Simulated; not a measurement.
# HoTeI: a trial structure relaxed, part 2 of 3

Where does this trial cell of HoTeI go when cell and atoms are let free?

DFT PBE, scalar-relativistic, plane waves, PAW; 4f electrons in the core of a trivalent norm-conserving potential. Earlier steps stand in the parts before.

### 3 Full relaxation

input.yaml reads:

```yaml
crystal:
  lattice:
    - [5.44720387, 0.0, 0.0]
    - [-2.72360193, 4.71741693, 0.0]
    - [0.0, 0.0, 3.90999672]
  atoms:
    - { symbol: Ho, position: [0.0, 0.0, 0.5] }
    - { symbol: Te, position: [0.66666667, 0.33333333, 0.0] }
    - { symbol: I, position: [0.33333333, 0.66666667, 0.0] }
basis:
  ecutwfc: 690
kpoints:
  mp_grid: { grid: [12, 12, 12] }
hamiltonian:
  xc: pbe
  pseudopotentials:
    kind: paw
    paw: { Ho: "pseudopotentials/pbe/nc/lanthanide_3plus/Ho.nc.paw" }
scf:
  occupations: { method: gaussian, width: 0.1 }
output:
  forces: true
  stress: true
  eigenvalues: true
  write_density: true
  write_potential: true
  elf: true
  volumetric_format: npy
relax:
  adjacent_minimum: "off"
  f_tol: 0.01
  max_steps: 80
  cell: { stress_tol: 0.05 }
```

Started as:

```bash
dft run input.yaml --threads 1 --pin off --max-ram 2560MiB --backend cpu --events-out ev --progress --plain --runs-dir out
```

The log of the run:

```text
Warning: RAYON_NUM_THREADS=1 ignored (pool sized by the plan → 1); use --threads N
Ho: read from a norm-conserving record beside PAW files; such a site has no one-centre terms, and under a hybrid no exact exchange with its core (scaled_semilocal), whatever hamiltonian.pseudopotentials.frozen_core_exchange says
Engine: dft, x86_64-unknown-linux-gnu
Pseudopotentials: kind: paw
Pseudopotential: Ho, nc, valence charge 11, recommended cutoff 680.284656 eV (normal), <dir>
Pseudopotential: Te, paw, valence charge 16, recommended cutoff 420 eV (normal), Te.paw
Pseudopotential: I, paw, valence charge 17, recommended cutoff 420 eV (normal), I.paw
Functional definition: PBE
  parameter kappa = 0.804
  parameter beta = 0.06672455060314922
  exchange = pbe_x(kappa = kappa, mu = beta*pi^2/3)
  correlation = pbe_c(beta = beta)
Crystal: 3 atoms, lattice volume = 100.474 Å³
Basis set: ecut = 690 eV, 4127 PW (Γ), exchange–correlation on 96×96×72 points (8 copies of the dense FFT grid, shifted against one another)
Bands: 27, of which v1, the nominal top of the filled ones, is band 22 counted from 1 (21 counted from 0)
Symmetry: 12 space group operations
Space group: P-6m2 (ITA 187), of the structure as read, at distance tolerance 4.6e-5 Å
k-points: 133 of 1728 (time reversal used)
Non-local potential: Ho, projectors of the file, l = 0: 2, l = 1: 2, l = 2: 2, l = 3: 1
Non-local potential: Te, projectors of the file, l = 0: 2, l = 1: 2, l = 2: 2, l = 3: 2
Non-local potential: I, projectors of the file, l = 0: 2, l = 1: 2, l = 2: 2, l = 3: 2
PAW form: soft (Blöchl's): semilocal exchange-correlation on the pseudo side does not see the compensation charge
PAW one-centre angular grid: Te, 590 points (default); XC on 64 Gauss nodes
PAW one-centre angular grid: I, 590 points (default); XC on 64 Gauss nodes
Initial density: superposition of atomic densities (chi_scale 0.1, normalization cell, long waves kept (reshape's long-wave potential 0.00 eV rms))
Initial wavefunctions: pseudopotential atomic-orbital guess
Functional: x = pbe(κ = 0.804, μ = 0.2195149727645171), c = pbe(β = 0.06672455060314922)
SCF iter   1: F=—  HF=-15697.493020 eV  |F-HF|=—  |Δ(HF+E_count)|=         —  Δρ=5.97e-2  dr2=1.29e1  ethr=3.10e-3  ⟨swp⟩=6.0  Hψ=16697  notcnv=0
preconditioner: auto → Kerker (q_TF=auto, 2.378 Å⁻¹)  [metal: Δε(μ)=0.011 eV  Ē_g=6.025 eV  σ=0.100 eV  W_gap=0.06  n_scr=26 (ndim 8)  ℏωp=14.8 eV  f_vac=0.000  D(μ)=2.82/eV (n_scr^D=20)]
SCF iter   2: F=—  HF=-15695.295962 eV  |F-HF|=—  |Δ(HF+E_count)|=    2.20e0  Δρ=2.30e-2  dr2=1.92e0  ethr=3.10e-3  ⟨swp⟩=3.0  Hψ=8651  notcnv=0  defer=38
SCF iter   3: F=—  HF=-15694.834277 eV  |F-HF|=—  |Δ(HF+E_count)|=   4.62e-1  Δρ=8.06e-3  dr2=2.44e-1  ethr=3.10e-3  ⟨swp⟩=3.1  Hψ=5392  notcnv=0  defer=38
SCF iter   4: F=—  HF=-15694.783917 eV  |F-HF|=—  |Δ(HF+E_count)|=   5.04e-2  Δρ=3.51e-3  dr2=2.61e-2  ethr=5.54e-4  ⟨swp⟩=2.9  Hψ=6232  notcnv=0  defer=47
SCF iter   5: F=—  HF=-15694.779735 eV  |F-HF|=—  |Δ(HF+E_count)|=   4.18e-3  Δρ=9.92e-4  dr2=2.27e-3  ethr=5.93e-5  ⟨swp⟩=2.0  Hψ=5238  notcnv=0  defer=46
SCF iter   6: F=—  HF=-15694.779873 eV  |F-HF|=—  |Δ(HF+E_count)|=   1.38e-4  Δρ=3.11e-4  dr2=2.63e-4  ethr=5.16e-6  ⟨swp⟩=2.1  Hψ=5509  notcnv=0  defer=46
SCF iter   7: F=—  HF=-15694.779873 eV  |F-HF|=—  |Δ(HF+E_count)|=   2.19e-7  Δρ=1.22e-4  dr2=2.48e-5  ethr=5.98e-7  ⟨swp⟩=2.0  Hψ=5531  notcnv=0  defer=46
SCF iter   8: F=—  HF=-15694.779909 eV  |F-HF|=—  |Δ(HF+E_count)|=   3.57e-5  Δρ=4.13e-5  dr2=3.16e-6  ethr=5.64e-8  ⟨swp⟩=2.8  Hψ=7427  notcnv=0  defer=46
SCF iter   9: F=—  HF=-15694.779908 eV  |F-HF|=—  |Δ(HF+E_count)|=   1.18e-6  Δρ=1.28e-5  dr2=3.45e-7  ethr=7.18e-9  ⟨swp⟩=2.0  Hψ=6332  notcnv=0  defer=46
SCF iter  10: F=-15694.779908 eV  HF=-15694.779908 eV  |F-HF|=1.16e-8  |Δ(HF+E_count)|=   4.92e-8  Δρ=3.46e-6  dr2=2.80e-8  ethr=2.27e-10  ⟨swp⟩=15.8  Hψ=33215  notcnv=0
SCF 1 converged in 10 iterations: F = -15694.779908 eV  dr2 = 2.80e-8
relax step   1: F+E_penalty+E_count = -15694.77990751 eV  Δ(F+E_penalty+E_count) = +0.000e0 eV  max|allowed force component| = 5.590e-17 eV/Å  Δτ_max = 0.0000 Å  P = -1.785 GPa  Ω = 100.474 Å³  (10 SCF iters, dr2 threshold 1.00e-7 eV, accepted)
Crystal: 3 atoms, lattice volume = 96.843 Å³
Basis set: ecut = 690 eV, 3945 PW (Γ), exchange–correlation on 96×96×72 points (8 copies of the dense FFT grid, shifted against one another)
Initial density: handed on by an earlier stage of this run
Initial wavefunctions: those handed on with the density
iter 1 solved again at ethr=3.45e-4 eV; its pass at ethr=3.10e-3 eV (dr2=1.52e-1 eV) is discarded
SCF iter   1: F=—  HF=-15694.970377 eV  |F-HF|=—  |Δ(HF+E_count)|=         —  Δρ=6.75e-3  dr2=1.53e-1  ethr=3.45e-4  ⟨swp⟩=1.9  Hψ=21424  notcnv=0
preconditioner: auto → Kerker (q_TF=auto, 2.392 Å⁻¹)  [metal: Δε(μ)=0.016 eV  Ē_g=7.001 eV  σ=0.100 eV  W_gap=0.09  n_scr=26 (ndim 8)  ℏωp=15.1 eV  f_vac=0.000  D(μ)=2.00/eV (n_scr^D=8)]
SCF iter   2: F=—  HF=-15694.947794 eV  |F-HF|=—  |Δ(HF+E_count)|=   2.26e-2  Δρ=3.21e-3  dr2=3.42e-2  ethr=3.45e-4  ⟨swp⟩=1.6  Hψ=3875  notcnv=0
SCF iter   3: F=—  HF=-15694.941059 eV  |F-HF|=—  |Δ(HF+E_count)|=   6.74e-3  Δρ=7.17e-4  dr2=1.12e-3  ethr=7.77e-5  ⟨swp⟩=2.0  Hψ=4671  notcnv=0
SCF iter   4: F=—  HF=-15694.940817 eV  |F-HF|=—  |Δ(HF+E_count)|=   2.41e-4  Δρ=2.42e-4  dr2=1.62e-4  ethr=2.54e-6  ⟨swp⟩=2.1  Hψ=5582  notcnv=0
SCF iter   5: F=—  HF=-15694.940818 eV  |F-HF|=—  |Δ(HF+E_count)|=   1.34e-6  Δρ=8.75e-5  dr2=1.32e-5  ethr=3.67e-7  ⟨swp⟩=2.0  Hψ=5132  notcnv=0
SCF iter   6: F=—  HF=-15694.940822 eV  |F-HF|=—  |Δ(HF+E_count)|=   3.62e-6  Δρ=3.16e-5  dr2=2.09e-6  ethr=3.01e-8  ⟨swp⟩=2.0  Hψ=5173  notcnv=0
SCF iter   7: F=-15694.940822 eV  HF=-15694.940822 eV  |F-HF|=2.19e-8  |Δ(HF+E_count)|=   4.64e-8  Δρ=7.22e-6  dr2=6.97e-8  ethr=6.82e-10  ⟨swp⟩=12.0  Hψ=32822  notcnv=0
SCF 2 converged in 7 iterations: F = -15694.940822 eV  dr2 = 6.97e-8
relax step   2: F+E_penalty+E_count = -15694.94082204 eV  Δ(F+E_penalty+E_count) = -1.609e-1 eV  max|allowed force component| = 5.089e-17 eV/Å  Δτ_max = 0.0000 Å  P = -1.182 GPa  Ω = 96.843 Å³  energy of the carried Pulay correction = +4.885e-5 eV  (7 SCF iters, dr2 threshold 3.00e-7 eV, accepted)
Crystal: 3 atoms, lattice volume = 92.912 Å³
Basis set: ecut = 690 eV, 3813 PW (Γ), exchange–correlation on 96×96×72 points (8 copies of the dense FFT grid, shifted against one another)
iter 1 solved again at ethr=5.10e-4 eV; its pass at ethr=3.10e-3 eV (dr2=2.24e-1 eV) is discarded
SCF iter   1: F=—  HF=-15695.076890 eV  |F-HF|=—  |Δ(HF+E_count)|=         —  Δρ=8.22e-3  dr2=2.26e-1  ethr=5.10e-4  ⟨swp⟩=1.7  Hψ=21554  notcnv=0
preconditioner: auto → Kerker (q_TF=auto, 2.409 Å⁻¹)  [metal: Δε(μ)=0.002 eV  Ē_g=7.158 eV  σ=0.100 eV  W_gap=0.01  n_scr=26 (ndim 8)  ℏωp=15.4 eV  f_vac=0.000  D(μ)=2.47/eV (n_scr^D=8)]
SCF iter   2: F=—  HF=-15695.045563 eV  |F-HF|=—  |Δ(HF+E_count)|=   3.13e-2  Δρ=3.39e-3  dr2=3.84e-2  ethr=5.10e-4  ⟨swp⟩=1.6  Hψ=3907  notcnv=0
SCF iter   3: F=—  HF=-15695.038315 eV  |F-HF|=—  |Δ(HF+E_count)|=   7.25e-3  Δρ=8.34e-4  dr2=1.45e-3  ethr=8.72e-5  ⟨swp⟩=2.0  Hψ=4854  notcnv=0
SCF iter   4: F=—  HF=-15695.038027 eV  |F-HF|=—  |Δ(HF+E_count)|=   2.88e-4  Δρ=2.98e-4  dr2=1.67e-4  ethr=3.29e-6  ⟨swp⟩=2.2  Hψ=5619  notcnv=0  defer=1
SCF iter   5: F=—  HF=-15695.038032 eV  |F-HF|=—  |Δ(HF+E_count)|=   5.12e-6  Δρ=1.06e-4  dr2=1.25e-5  ethr=3.79e-7  ⟨swp⟩=2.0  Hψ=5423  notcnv=0  defer=1
SCF iter   6: F=—  HF=-15695.038036 eV  |F-HF|=—  |Δ(HF+E_count)|=   4.35e-6  Δρ=2.49e-5  dr2=9.31e-7  ethr=2.85e-8  ⟨swp⟩=2.1  Hψ=5619  notcnv=0  defer=1
SCF iter   7: F=-15695.038037 eV  HF=-15695.038036 eV  |F-HF|=5.64e-9  |Δ(HF+E_count)|=   2.85e-7  Δρ=7.94e-6  dr2=7.86e-8  ethr=6.82e-10  ⟨swp⟩=14.3  Hψ=33058  notcnv=0
SCF 3 converged in 7 iterations: F = -15695.038037 eV  dr2 = 7.86e-8
relax step   3: F+E_penalty+E_count = -15695.03803650 eV  Δ(F+E_penalty+E_count) = -9.721e-2 eV  max|allowed force component| = 7.903e-17 eV/Å  Δτ_max = 0.0000 Å  P = +0.107 GPa  Ω = 92.912 Å³  energy of the carried Pulay correction = +1.034e-4 eV  (7 SCF iters, dr2 threshold 3.00e-7 eV, accepted)
[... 12 lines left out ...]
relax step   4: F+E_penalty+E_count = -15695.05794069 eV  Δ(F+E_penalty+E_count) = -1.990e-2 eV  max|allowed force component| = 6.823e-17 eV/Å  Δτ_max = 0.0000 Å  P = +0.331 GPa  Ω = 92.451 Å³  energy of the carried Pulay correction = +1.110e-4 eV  (7 SCF iters, dr2 threshold 3.00e-7 eV, accepted)
[... 11 lines left out ...]
relax step   5: F+E_penalty+E_count = -15695.05508373 eV  Δ(F+E_penalty+E_count) = +2.857e-3 eV  max|allowed force component| = 5.975e-17 eV/Å  Δτ_max = 0.0000 Å  P = +0.067 GPa  Ω = 93.373 Å³  energy of the carried Pulay correction = +9.911e-5 eV  (6 SCF iters, dr2 threshold 3.00e-7 eV, rejected (line search))
[... 13 lines left out ...]
relax step   6: F+E_penalty+E_count = -15695.05992223 eV  Δ(F+E_penalty+E_count) = -1.982e-3 eV  max|allowed force component| = 2.853e-17 eV/Å  Δτ_max = 0.0000 Å  P = -0.055 GPa  Ω = 93.364 Å³  energy of the carried Pulay correction = +9.872e-5 eV  (9 SCF iters, accepted)
[... 9 lines left out ...]
relax step   7: F+E_penalty+E_count = -15695.06006674 eV  Δ(F+E_penalty+E_count) = -1.445e-4 eV  max|allowed force component| = 4.857e-17 eV/Å  Δτ_max = 0.0000 Å  P = +0.035 GPa  Ω = 93.215 Å³  energy of the carried Pulay correction = +1.009e-4 eV  (5 SCF iters, dr2 threshold 1.62e-7 eV, accepted)
[... 8 lines left out ...]
relax step   8: F+E_penalty+E_count = -15695.06010770 eV  Δ(F+E_penalty+E_count) = -4.096e-5 eV  max|allowed force component| = 1.542e-17 eV/Å  Δτ_max = 0.0000 Å  P = +0.004 GPa  Ω = 93.265 Å³  energy of the carried Pulay correction = +1.001e-4 eV  (4 SCF iters, dr2 threshold 4.62e-8 eV, accepted)
Basis set: ecut = 690 eV, 3807 PW (Γ), exchange–correlation on 100×100×60 points (8 copies of the dense FFT grid, shifted against one another)
Initial wavefunctions: pseudopotential atomic-orbital guess (no wavefunctions were taken with the density)
iter 1 solved again at ethr=8.57e-8 eV; its pass at ethr=3.10e-3 eV (dr2=3.77e-5 eV) is discarded
SCF iter   1: F=—  HF=-15695.060075 eV  |F-HF|=—  |Δ(HF+E_count)|=         —  Δρ=8.58e-5  dr2=1.37e-7  ethr=8.57e-8  ⟨swp⟩=4.4  Hψ=28956  notcnv=0
preconditioner: auto → Kerker (q_TF=auto, 2.407 Å⁻¹)  [metal: Δε(μ)=0.017 eV  Ē_g=7.260 eV  σ=0.100 eV  W_gap=0.10  n_scr=26 (ndim 8)  ℏωp=15.4 eV  f_vac=0.000  D(μ)=2.09/eV (n_scr^D=8)]
SCF iter   2: F=—  HF=-15695.060107 eV  |F-HF|=—  |Δ(HF+E_count)|=   3.20e-5  Δρ=4.35e-5  dr2=4.14e-8  ethr=3.12e-10  ⟨swp⟩=3.6  Hψ=7630  notcnv=0
SCF iter   3: F=—  HF=-15695.060124 eV  |F-HF|=—  |Δ(HF+E_count)|=   1.69e-5  Δρ=1.34e-6  dr2=2.07e-9  ethr=9.42e-11  ⟨swp⟩=2.0  Hψ=6490  notcnv=0
SCF iter   4: F=—  HF=-15695.060124 eV  |F-HF|=—  |Δ(HF+E_count)|=   2.25e-9  Δρ=8.27e-7  dr2=7.39e-10  ethr=4.70e-12  ⟨swp⟩=2.2  Hψ=4227  notcnv=0
SCF iter   5: F=—  HF=-15695.060124 eV  |F-HF|=—  |Δ(HF+E_count)|=   2.33e-9  Δρ=2.76e-7  dr2=5.28e-11  ethr=1.68e-12  ⟨swp⟩=2.3  Hψ=5230  notcnv=0
SCF iter   6: F=-15695.060124 eV  HF=-15695.060124 eV  |F-HF|=3.64e-12  |Δ(HF+E_count)|=  3.64e-12  Δρ=1.36e-7  dr2=9.14e-12  ethr=1.00e-12  ⟨swp⟩=8.4  Hψ=20630  notcnv=0
SCF 9 converged in 6 iterations: F = -15695.060124 eV  dr2 = 9.14e-12
relax step   9: F+E_penalty+E_count = -15695.06012418 eV  Δ(F+E_penalty+E_count) = -1.648e-5 eV  max|allowed force component| = 1.773e-17 eV/Å  Δτ_max = 0.0000 Å  P = +0.007 GPa  Ω = 93.265 Å³  stress off target by 1.37e-2 GPa  SCF on the basis re-selected at this cell (its energy is not comparable with the rows above)  (6 SCF iters)
basis re-selected at this cell: Δ(F+E_penalty+E_count) = -1.648e-5 eV, ΔP = +0.003 GPa vs the last step (what re-selecting the basis moved, of the pressure what is left beyond the Pulay correction that the steps carried, after the strain that the cell walked since its last selection, with what the two solves' SCF thresholds leave and, on support functions, any second-order correction that the steps lacked; it is no measure of the basis error at this ecutwfc). The dense FFT grid was sized anew with the basis: this SCF ran on 50×50×30 points, the steps before it on 48×48×36, so part of this shift can come from that change (see relax.cell in the input reference). This SCF's stress stands 1.37e-2 GPa from its target on what of the cell is left free (relax.cell.stress_tol is 5.00e-2 GPa) and its largest allowed force component is 1.77e-17 eV/Å (relax.f_tol is 1.00e-2 eV/Å): within both
SCF converged after 6 iterations
Free energy (F): -15695.060124 eV
Harris-Foulkes:  -15695.060124 eV  (|F-HF|=3.64e-12)
Internal energy: -15695.049670 eV  (E = F + TS)
E sigma→0 (E₀):  -15695.054897 eV
Entropy (-TS):   -0.010455 eV (-3.485 meV/atom)
Fermi energy:    10.766311 eV
--- Per-component energies (eV) ---
  E_band       = -699.008877
  E_kinetic    = 662.935976
  E_local      = -3500.610102  (includes V_loc(G=0)·N_el)
  E_nonlocal   = -387.946402
  E_hartree    = 1878.642567
  E_xc         = -554.029751
  E_vxc        = -436.812096  (∫ρ·V_xc dr)
  E_paw        = -9477.081941  (= ΣΔE_a)
  E_vpaw       = -793.861318  (= ΣTr[D̂ρ^β])
  E_aug_tail   = 0.000027  (compensation charges beyond the density's cutoff)
  E_ewald      = -4316.960044
  E_smearing   = -0.010455  (= −TS)
  E_closure    = 0.000000  (closes the sum)
  Σ components = -15695.060124   (vs F -15695.060124, Δ=0.00e0)
--- Forces (eV/Å), atoms counted from 1 ---
  atom   1  Ho     0.00000000     0.00000000     0.00000000
  atom   2  Te    -0.00000000    -0.00000000     0.00000000
  atom   3  I      0.00000000     0.00000000     0.00000000
  max |Σ_I F_I| component: 2.31e-18 eV/Å
--- Stress (GPa, compression-positive) ---
        0.013668      -0.000000       0.000000
        0.000000       0.013668       0.000000
        0.000000       0.000000      -0.006562
  P = ⅓ Tr σ = 0.0069 GPa (0.069 kbar)
--- Band table (eV; the first three rows and the last of 133) ---
  k-point 0: bands = ["-39.9977", "-35.1854", "-35.1854", "-35.1269", "-35.1269", "-35.1165", "-26.4120", "-26.3835", "-26.3835", "-26.3472", "-26.3472", "-14.7835", "-14.7835", "-14.3496", "-3.7450", "-0.4850", "5.3123", "5.3123", "8.3683", "8.3683", "8.9840", "9.6734", "11.9520", "12.2878", "13.5216", "13.5216", "13.8501"]
  k-point 1: bands = ["-39.9962", "-35.1853", "-35.1853", "-35.1271", "-35.1271", "-35.1157", "-26.4101", "-26.3840", "-26.3840", "-26.3472", "-26.3472", "-14.7806", "-14.7806", "-14.3785", "-3.6891", "-0.4233", "5.3762", "5.3762", "8.3803", "8.3803", "8.9957", "9.1896", "11.5956", "12.5062", "13.4164", "13.4164", "13.7411"]
  k-point 2: bands = ["-39.9922", "-35.1853", "-35.1853", "-35.1276", "-35.1276", "-35.1133", "-26.4050", "-26.3853", "-26.3853", "-26.3471", "-26.3471", "-14.7724", "-14.7724", "-14.4565", "-3.5292", "-0.2448", "5.5613", "5.5613", "7.7287", "8.4075", "8.4075", "9.7860", "10.4754", "13.0247", "13.0955", "13.0955", "13.5177"]
  k-point 132: bands = ["-39.9754", "-35.1851", "-35.1851", "-35.1298", "-35.1298", "-35.1038", "-26.3907", "-26.3907", "-26.3840", "-26.3466", "-26.3466", "-14.7621", "-14.7402", "-14.7401", "-2.4590", "-0.0153", "5.2001", "5.8143", "6.1128", "7.6772", "8.4904", "10.4165", "11.7384", "12.3013", "12.6748", "12.6760", "12.8536"]
--- Relaxed structure (8 steps of the walk, 7 accepted, 1 SCFs on fresh bases) ---
  F+E_penalty+E_count = -15695.06012418 eV   max|allowed force component| = 1.773e-17 eV/Å   (the final SCF, on the basis selected at the relaxed cell)
  cell:  # Å, volume = 93.2653 Å³
    - [5.61163832005655, -2.9738935855983457e-9, 0.0]
    - [-2.805819157452808, 4.85982134350615, 0.0]
    - [0.0, 0.0, 3.4198733571998177]
  atoms:
    - { symbol: Ho, position: [4.310887370920769e-34, 3.436183532542612e-34, 0.5] }
    - { symbol: Te, position: [0.6666666666666667, 0.3333333333333333, 0.0] }
    - { symbol: I, position: [0.33333333333333337, 0.6666666666666667, 0.0] }
```

Wall time 12 min (1 thread of Intel Xeon at 2.70GHz, shared host); peak memory 0.88 GiB.

Relaxation path:

```
step  energy from step 1 (eV/cell)  largest force component (eV/Å)  pressure (GPa)  volume (Å³)
   1                        0.0000                          0.0000           -1.79       100.47
   2                       -0.1609                          0.0000           -1.18        96.84
   3                       -0.2581                          0.0000            0.11        92.91
   4                       -0.2780                          0.0000            0.33        92.45
   5                       -0.2752                          0.0000            0.07        93.37
   6                       -0.2800                          0.0000           -0.06        93.36
   7                       -0.2802                          0.0000            0.03        93.22
   8                       -0.2802                          0.0000            0.00        93.27
   9                       -0.2802                          0.0000            0.01        93.27
```

Step 1 is the start. Step 9 repeats the geometry before it on a plane-wave basis chosen anew for that cell, so its energy need not be comparable with the rows above. Step 5 was tried and not accepted.

|  | before | after | change |
| --- | --- | --- | --- |
| a (Å) | 5.447 | 5.612 | +3.0 % |
| b (Å) | 5.447 | 5.612 | +3.0 % |
| c (Å) | 3.910 | 3.420 | -12.5 % |
| volume (Å³/atom) | 33.49 | 31.09 | -7.2 % |
| shortest distance (Å) | 3.145 | 3.240 | +3.0 % |
| space group (0.01 Å) | P-6m2 | P-6m2 | same |

The run keeps the 12 symmetry operations of the start, so it could not have lowered the symmetry.

Density in a lattice plane of the grid's cell (edges 5.61 and 5.61 Å, at 0.000 of the third edge), which holds Te and I.

Ten even steps from '0' (0.08 e/Å³) to '9' (17.85 e/Å³):
```
000000000000000000000000
000000000000000000000000
000000000000000000000000
000000000110000000000000
000000024541000000000000
000000269851000000000000
000001589730000000000000
000001566310000000000000
000001221000000000000000
000000000000000000000000
000000000000000012210000
000000000000001356410000
000000000000003698410000
000000000000014785200000
000000000000013542000000
000000000000011100000000
000000000000000000000000
000000000000000000000000
000000000000000000000000
000000000000000000000000
```
Columns run along the first of these edges and rows up along the second, over one cell in 24 and 20 even steps from the bottom left corner. Atoms in the plane (fractional): Te at (0.67, 0.33), I at (0.33, 0.67).

ELF in the same plane.

Ten even steps from '0' (0.01) to '9' (0.71):
```
765422334455544332234577
653234578887887653234566
432357998888899863234455
323589987767899963233443
224799864346899742234443
236898635336898532456653
236886447257885335789864
247886333578753358999974
247887666887533688888864
247888888874346776667764
247899998633466642346764
236899975335665200036764
235677542357751000046764
223443323688630000368864
222222236998631013689863
333333358998654457899753
444444468998766678997544
666544457887767788765445
777643344444444444433457
876533222222222222233567
```
Columns run along the first of these edges and rows up along the second, over one cell in 24 and 20 even steps from the bottom left corner. Atoms in the plane (fractional): Te at (0.67, 0.33), I at (0.33, 0.67).

Both are smooth fields of the valence electrons: close to the nuclei they are not physical.

Maxima of ELF outside the ion cores: 0.75 beside I, off the lines to its neighbours, 1.3 Å from I; 0.73 beside Te, off the lines to its neighbours, 1.4 Å from Te; 0.59 between the atoms, 1.7 Å from Ho.

(Part 2 of 3 ends here.)
